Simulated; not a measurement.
# Ba⁺ in [Xe] 6s1: an all-electron calculation

Wanted: eigenvalues, radial structure and energy terms of the barium ion Ba+.

Program: a radial shooting solver on a logarithmic mesh, Libxc functionals. Level of theory: non-relativistic Kohn-Sham, PBE, spin-polarised, spherical densities, point nucleus; open shells are filled with parallel spins first. These are calculated values, not measurements, unless marked.

## (1) The atom as given

| Property | Result |
| --- | --- |
| element | barium (Z = 56) |
| charge | +1 |
| electrons | 55 |
| configuration | [Xe] 6s1 |

The outer shells:

Ba⁺
```
[Xe] core
6s [↑ ]
```

## (2) Self-consistent calculation

Input:

```text
Z 56
configuration [Xe] 6s1 5d0 6p0
relativity non-relativistic
functional pbe,pbe
spin polarised
nucleus point
```

Command:

```bash
> python run_ks.py task.json out
```

This one command runs every case of the session in turn.

Q: Predict the outcome of this run.

**Answer**, as computed:

```
                        quantity                   value
                    total energy      -7885.5458 hartree
exchange-correlation share of it                  2.42 %
                            −T/E                  0.9997
          highest occupied level        6s up, -7.610 eV
    most extended occupied level  6s up, <r> = 4.45 bohr
 radius at density 0.001 e/bohr³               4.77 bohr
    maxima of the radial density                       4
         ionisation energy, NIST        10.004 (exp.) eV
```

What this shows: 6 principal shells are occupied and 4 maxima appear in the radial density; where shells overlap, one shows as a shoulder or not at all. The ratio −T/E is 0.9997; for a non-relativistic Coulomb system it is 1 up to the kinetic part of correlation. Minus the highest eigenvalue, 7.610 eV, is 76 % of the tabulated ionisation energy (10.004 eV); the potential of a semilocal functional falls off too fast, so its top eigenvalue is too shallow. Relativity is left out here, which matters for elements this heavy.

**Sources of the measured values.**

NIST reports: ionisation energy of Ba⁺ 10.0038 eV.

Time and hardware: the run behind this took 0.29 s of wall time on one thread of Arm Neoverse N1. The host was shared, so the time is rough.
